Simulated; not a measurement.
# Si2Mo: stress in a strained cell

Aim: deform Si2Mo (equal xx and yy strain of +2 %) and compute stress, forces and field gradients with LAPW, PAW and all-electron datasets made for the crystal.

Computed with an electronic-structure code (DFT PBE, scalar-relativistic, unless a step's input says otherwise).

## (1) The starting structure

Symmetry: I4/mmm, No. 139, tetragonal system. Conventional cell: a = 3.200 Å, b = 3.200 Å, c = 7.861 Å, α = 90.00°, β = 90.00°, γ = 90.00°. Si (site symmetry 4mm) is surrounded by 5 Si at 2.61 to 2.63 Å and 5 Mo at 2.62 Å. Mo (site symmetry 4/mmm) is surrounded by 10 Si at 2.62 Å.

Coordinates:

```xyz
3
Lattice="-1.6000 1.6000 3.9305 1.6000 -1.6000 3.9305 1.6000 1.6000 -3.9305" Properties=species:S:1:pos:R:3 pbc="T T T"
Si    0.0000    0.0000    2.6177
Si    0.0000    0.0000    5.2433
Mo    0.0000    0.0000    0.0000
```

Atoms are numbered in the order of the input: Si1, Si2, Mo3.

## (2) After the deformation

Space group I4/mmm before, I4/mmm after.

## (3) LAPW, all electrons

The input, input.yaml:

```yaml
crystal:
  lattice:
    - [-1.632, 1.632, 3.9305]
    - [1.632, -1.632, 3.9305]
    - [1.632, 1.632, -3.9305]
  atoms:
    - { symbol: Si, position: [0.333, 0.333, 0.0] }
    - { symbol: Si, position: [0.667, 0.667, 0.0] }
    - { symbol: Mo, position: [0.0, 0.0, 0.0] }
kpoints:
  mp_grid: { grid: [12, 12, 16] }
  band_path:
    path:
      - [0.0, 0.0, 0.0]
      - [0.0, 0.0, 0.5]
      - [0.25, 0.25, 0.25]
      - [0.0, 0.5, 0.0]
      - [0.0, 0.0, 0.0]
      - [0.5, 0.5, -0.5]
      - [0.293100739, 0.706899261, -0.293100739]
      - [-0.293100739, 0.293100739, 0.293100739]
      - [0.0, 0.0, 0.0]
    npoints: 5
scf:
  occupations: { method: fermi_dirac, width: 0.03 }
hamiltonian:
  xc: pbe
  pseudopotentials: { kind: all_electron, lapw: { basis_error: 0.001 } }
output:
  forces: true
  stress: true
  eigenvalues: true
```

Command:

```console
$ dft run input.yaml --threads 1 --pin off --max-ram 6144MiB --backend cpu --events-out ev --progress --plain --runs-dir out
```

What it wrote (excerpt; [...] marks lines left out):

```text
Warning: crystal.symmetry: narrowed to the stabiliser of the k-point mesh — unitary ops 16 → 4; excluded 12 operations that carry a point of the 12×12×16 mesh (shift [0, 0, 0]) off the mesh (the run samples exactly the mesh kpoints.mp_grid names, as under crystal.symmetry.detect: false, [...]
LAPW: plane waves up to 7.636 Å⁻¹, error target 1.0e-3 eV per atom; small_component_spin mean_spin; Si in spheres of 1.171 Å, 12 of its electrons in bands, Dirac shells []; Mo in spheres of 1.447 Å, 24 of its electrons in bands, Dirac shells []
[...]
Pseudopotentials: kind: all_electron
Pseudopotential: Si, LAPW, valence charge 12, Koelling and Harmon's equation, gaussian nucleus
Pseudopotential: Mo, LAPW, valence charge 24, Koelling and Harmon's equation, gaussian nucleus
Functional definition: PBE
[...]
Crystal: 3 atoms, lattice volume = 41.874 Å³
Basis set: ecut = 222.16078252204147 eV, 309 PW (Γ), FFT grids on a1+a3, a2+a3, a3, exchange–correlation at level 2
Bands: 29, of which v1, the nominal top of the filled ones, is band 24 counted from 1 (23 counted from 0)
Symmetry: 4 space group operations
k-points: 632 of 2304
[...]
SCF iter   1: F=—  HF=-125964.719450 eV  |F-HF|=—  |Δ(HF+E_count)|=         —  Δρ=4.40e-2  dr2=1.01e0  ethr=2.09e-3  ⟨swp⟩=2.0  Hψ=121579  notcnv=0
[...]
the basis was enlarged: its passes take 421.1 KiB over the memory plan, 1 of 1 planned eigensolver slots
[...]
SCF iter  10: F=-125963.834154 eV  HF=-125963.834154 eV  |F-HF|=2.14e-8  |Δ(HF+E_count)|=   6.49e-8  Δρ=3.78e-6  dr2=1.25e-8  ethr=6.25e-10  ⟨swp⟩=2.0  Hψ=51647  notcnv=0
[...]
NSCF: frozen V_eff on 41 k-points
SCF converged after 10 iterations
Free energy (F): -125963.834154 eV
[...]
E sigma→0 (E₀):  -125963.833804 eV
Entropy (-TS):   -0.000701 eV (-0.234 meV/atom)
Fermi energy:    17.280150 eV
[...]
--- Forces (eV/Å), atoms counted from 1 ---
  atom   1  Si     0.00078850     0.00078850     0.33739677
  atom   2  Si    -0.00078850    -0.00078850    -0.33739677
  atom   3  Mo    -0.00000000    -0.00000000     0.00000000
[...]
--- Stress (GPa, compression-positive) ---
       -6.898846      -0.014234      -0.006722
       -0.014234      -6.898846      -0.006722
       -0.006722      -0.006722      -1.952845
  P = ⅓ Tr σ = -5.2502 GPa (-52.502 kbar)
--- Band table (eV; the first three rows and the last of 632) ---
[...]
```

Run time: 2 min. Hardware: 1 thread of Intel Xeon Platinum 8488C (Sapphire Rapids), shared host; peak memory 1.8 GiB.

Result: pressure -5.25 GPa; no gap; largest force 0.337 eV/Å.

## (4) Frozen-core PAW

The input, input.yaml:

```yaml
crystal:
  lattice:
    - [-1.632, 1.632, 3.9305]
    - [1.632, -1.632, 3.9305]
    - [1.632, 1.632, -3.9305]
  atoms:
    - { symbol: Si, position: [0.333, 0.333, 0.0] }
    - { symbol: Si, position: [0.667, 0.667, 0.0] }
    - { symbol: Mo, position: [0.0, 0.0, 0.0] }
kpoints:
  mp_grid: { grid: [12, 12, 16] }
scf:
  occupations: { method: fermi_dirac, width: 0.03 }
hamiltonian:
  xc: pbe
  pseudopotentials: { kind: paw }
output:
  forces: true
  stress: true
  eigenvalues: true
  efg: { contact_densities: true }
  write_density: true
  write_potential: true
  elf: true
  volumetric_format: npy
```

Command:

```console
$ dft run input.yaml --threads 1 --pin off --max-ram 6144MiB --backend cpu --events-out ev --progress --plain --runs-dir out
```

What it wrote (excerpt; [...] marks lines left out):

```text
Warning: crystal.symmetry: narrowed to the stabiliser of the k-point mesh — unitary ops 16 → 4; excluded 12 operations that carry a point of the 12×12×16 mesh (shift [0, 0, 0]) off the mesh (the run samples exactly the mesh kpoints.mp_grid names, as under crystal.symmetry.detect: false, [...]
Mo: output.efg is read without spin–orbit coupling, which moves field gradients at and beside such atoms by some per cent and up to a factor of two; PAW files take it under magnetization.noncollinear and magnetization.spin_orbit
[...]
Pseudopotentials: kind: paw
Pseudopotential: Si, paw, valence charge 4, recommended cutoff 420 eV (normal)
Pseudopotential: Mo, paw, valence charge 14, recommended cutoff 420 eV (normal)
[... 1 set-up line as earlier in the session ...]
[...]
Crystal: 3 atoms, lattice volume = 41.874 Å³
Basis set: ecut = 420 eV, 833 PW (Γ), exchange–correlation on 64×64×64 points (8 copies of the dense FFT grid, shifted against one another)
[...]
  atom   2  Si    -0.00079333    -0.00079333    -0.33763719
  atom   3  Mo    -0.00000000    -0.00000000     0.00000000
[...]
--- Stress (GPa, compression-positive) ---
       -6.929638      -0.014531      -0.006783
       -0.014531      -6.929638      -0.006783
       -0.006783      -0.006783      -1.989545
  P = ⅓ Tr σ = -5.2829 GPa (-52.829 kbar)
--- PAW observables at the nuclei: V_zz in 10²¹ V/m², potentials from the cell's mean, atoms counted from 1 ---
  atom   1  Si V_zz =    -1.400837   η = 0.0165   by run symmetry: allowed
            electrostatic potential = -1367.229321 V   contact ρ = 12810.944727 e/Å³
  atom   2  Si V_zz =    -1.400837   η = 0.0165   by run symmetry: allowed
            electrostatic potential = -1367.229321 V   contact ρ = 12810.944727 e/Å³
  atom   3  Mo V_zz =    -7.564565   η = 0.0103   by run symmetry: allowed
            electrostatic potential = -6356.940807 V   contact ρ = 595247.267110 e/Å³
--- Band table (eV; the first three rows and the last of 632) ---
  k-point 0: bands = ["-45.5414", "-19.6661", "-19.6096", "-19.6085", "2.1114", "9.1862", "11.9704", "12.4382", "12.6122", "12.6130", "15.5452", "17.9748", "18.4890", "18.6303", "18.6311"]
[...]
```

Run time: 23 s. Hardware: 1 thread of Intel Xeon Platinum 8488C (Sapphire Rapids), shared host; peak memory 0.69 GiB.

Result: pressure -5.28 GPa; no gap; largest force 0.338 eV/Å; Vzz Si1 -1.4, Mo3 -7.6 (10²¹ V/m²).

The fields are shown in the conventional cell of this run's space group, carried over from its grid by interpolation.

Density in a lattice plane of the grid's cell (edges 3.26 and 7.86 Å, at 0.000 of the third edge), which holds Si and Mo.

Ten even steps from ' ' (0.06 e/Å³) to '@' (6.30 e/Å³):
```
@@##--          --##
::..              ..
                    
                    
                    
                    
                    
                    
                    
                    
                    
                    
                    
                    
                    
                    
                    
::..              ..
@@##--          --##
@@@@==..      ..==@@
```
Columns run along the first of these edges and rows up along the second, over one cell in 10 and 20 even steps from the bottom left corner. Atoms in the plane (fractional): Si at (0.00, 0.33), Si at (0.00, 0.67), Mo at (0.00, 0.00).

ELF in the same plane.

Ten even steps from '0' (0.10) to '9' (0.73):
```
9971141179
6521343125
2233323332
9974101479
8984101489
3255202552
5257525752
2488646884
6776545677
5555434555
6776545677
2488646884
5257525752
3255202552
8984101489
9974101479
2233323332
6521343125
9971141179
2781131187
```
Columns run along the first of these edges and rows up along the second, over one cell in 10 and 20 even steps from the bottom left corner. Atoms in the plane (fractional): Si at (0.00, 0.33), Si at (0.00, 0.67), Mo at (0.00, 0.00).

Both are smooth fields of the valence electrons: close to the nuclei they are not physical.

The highest ELF values outside the cores: 0.79 on the Si–Mo line, 0.8 Å from Si.

## (5) Datasets made for this crystal

Changes to input.yaml since step 4:

```diff
@@ -15,3 +15,3 @@
   xc: pbe
-  pseudopotentials: { kind: paw }
+  pseudopotentials: { kind: all_electron, datasets: crystal }
 output:
@@ -21,5 +21 @@
   efg: { contact_densities: true }
-  write_density: true
-  write_potential: true
-  elf: true
-  volumetric_format: npy
```

Command:

```console
$ dft run input.yaml --threads 1 --pin off --max-ram 6144MiB --backend cpu --events-out ev --progress --plain --runs-dir out
```

What it wrote (excerpt; [...] marks lines left out):

```text
Warning: crystal.symmetry: narrowed to the stabiliser of the k-point mesh — unitary ops 16 → 4; excluded 12 operations that carry a point of the 12×12×16 mesh (shift [0, 0, 0]) off the mesh (the run samples exactly the mesh kpoints.mp_grid names, as under crystal.symmetry.detect: false, [...]
Mo: output.efg is read without spin–orbit coupling, which moves field gradients at and beside such atoms by some per cent and up to a factor of two; PAW files take it under magnetization.noncollinear and magnetization.spin_orbit
[...]
[... 1 set-up line as earlier in the session ...]
Pseudopotential: Si, paw, valence charge 4, recommended cutoff 300 eV (normal), Koelling and Harmon's equation, gaussian nucleus
Pseudopotential: Mo, paw, valence charge 14, recommended cutoff 300 eV (normal), Koelling and Harmon's equation, gaussian nucleus
[... 1 set-up line as earlier in the session ...]
[...]
Crystal: 3 atoms, lattice volume = 41.874 Å³
[...]
  atom   2  Si    -0.00078860    -0.00078860    -0.33734067
  atom   3  Mo    -0.00000000    -0.00000000     0.00000000
[...]
--- Stress (GPa, compression-positive) ---
       -6.899871      -0.014220      -0.006726
       -0.014220      -6.899871      -0.006726
       -0.006726      -0.006726      -1.952603
  P = ⅓ Tr σ = -5.2508 GPa (-52.508 kbar)
  It holds what live shells' own plane waves past their cutoff add
--- PAW observables at the nuclei: V_zz in 10²¹ V/m², potentials from the cell's mean, atoms counted from 1 ---
  atom   1  Si V_zz =    -1.385173   η = 0.0165   by run symmetry: allowed
            electrostatic potential = -1367.140353 V   contact ρ = 12819.923166 e/Å³
  atom   2  Si V_zz =    -1.385173   η = 0.0165   by run symmetry: allowed
            electrostatic potential = -1367.140353 V   contact ρ = 12819.923166 e/Å³
  atom   3  Mo V_zz =    -7.611537   η = 0.0103   by run symmetry: allowed
            electrostatic potential = -6357.033347 V   contact ρ = 595301.377631 e/Å³
--- Band table (eV; the first three rows and the last of 632) ---
  k-point 0: bands = ["4.1655", "11.2396", "14.0234", "14.4929", "14.6666", "14.6674", "17.6005", "20.0274", "20.5447"]
[...]
```

Wall time 38 s (1 thread of Intel Xeon Platinum 8488C (Sapphire Rapids), shared host); peak memory 1.2 GiB.

Result: pressure -5.25 GPa; no gap; largest force 0.337 eV/Å; Vzz Si1 -1.4, Mo3 -7.6 (10²¹ V/m²).

## (6) Stress and forces compared

Stress (GPa, compression positive):

| method | xx | yy | zz | yz | xz | xy |
| --- | --- | --- | --- | --- | --- | --- |
| LAPW | -6.90 | -6.90 | -1.95 | -0.01 | -0.01 | -0.01 |
| PAW | -6.93 | -6.93 | -1.99 | -0.01 | -0.01 | -0.01 |
| crystal datasets | -6.90 | -6.90 | -1.95 | -0.01 | -0.01 | -0.01 |

Forces (eV/Å):

| atom | LAPW x | LAPW y | LAPW z | PAW x | PAW y | PAW z | crystal datasets x | crystal datasets y | crystal datasets z |
| --- | --- | --- | --- | --- | --- | --- | --- | --- | --- |
| Si1 | 0.001 | 0.001 | 0.337 | 0.001 | 0.001 | 0.338 | 0.001 | 0.001 | 0.337 |
| Si2 | -0.001 | -0.001 | -0.337 | -0.001 | -0.001 | -0.338 | -0.001 | -0.001 | -0.337 |
| Mo3 | 0.000 | 0.000 | 0.000 | 0.000 | 0.000 | 0.000 | 0.000 | 0.000 | 0.000 |

```
          method  pressure (GPa)  largest force (eV/Å)  Vzz Si1 (10²¹ V/m²)  Vzz Mo3 (10²¹ V/m²)  SCF cycles, all passes
            LAPW           -5.25                 0.337                    –                    –                      10
             PAW           -5.28                 0.338                -1.40                -7.56                       6
crystal datasets           -5.25                 0.337                -1.39                -7.61                       9
```

## (7) What came out

| quantity | value |
| --- | --- |
| pressure | LAPW -5.25, PAW -5.28, crystal datasets -5.25 GPa |
| largest shear or deviatoric stress (LAPW) | 3.30 GPa |

**Reading.** The largest part of the stress beyond the pressure is 3.30 GPa in size, in the zz component; the atoms are carried along and not relaxed. No run of the undeformed cell stands beside it, so the pressure holds what the given cell had before the change. PAW: stress within 0.04 GPa of LAPW, forces within 1 meV/Å. Crystal datasets: stress within 0.01 GPa of LAPW, forces within 1 meV/Å. The k mesh doesn't keep the crystal's whole symmetry, which leaves small spurious terms.
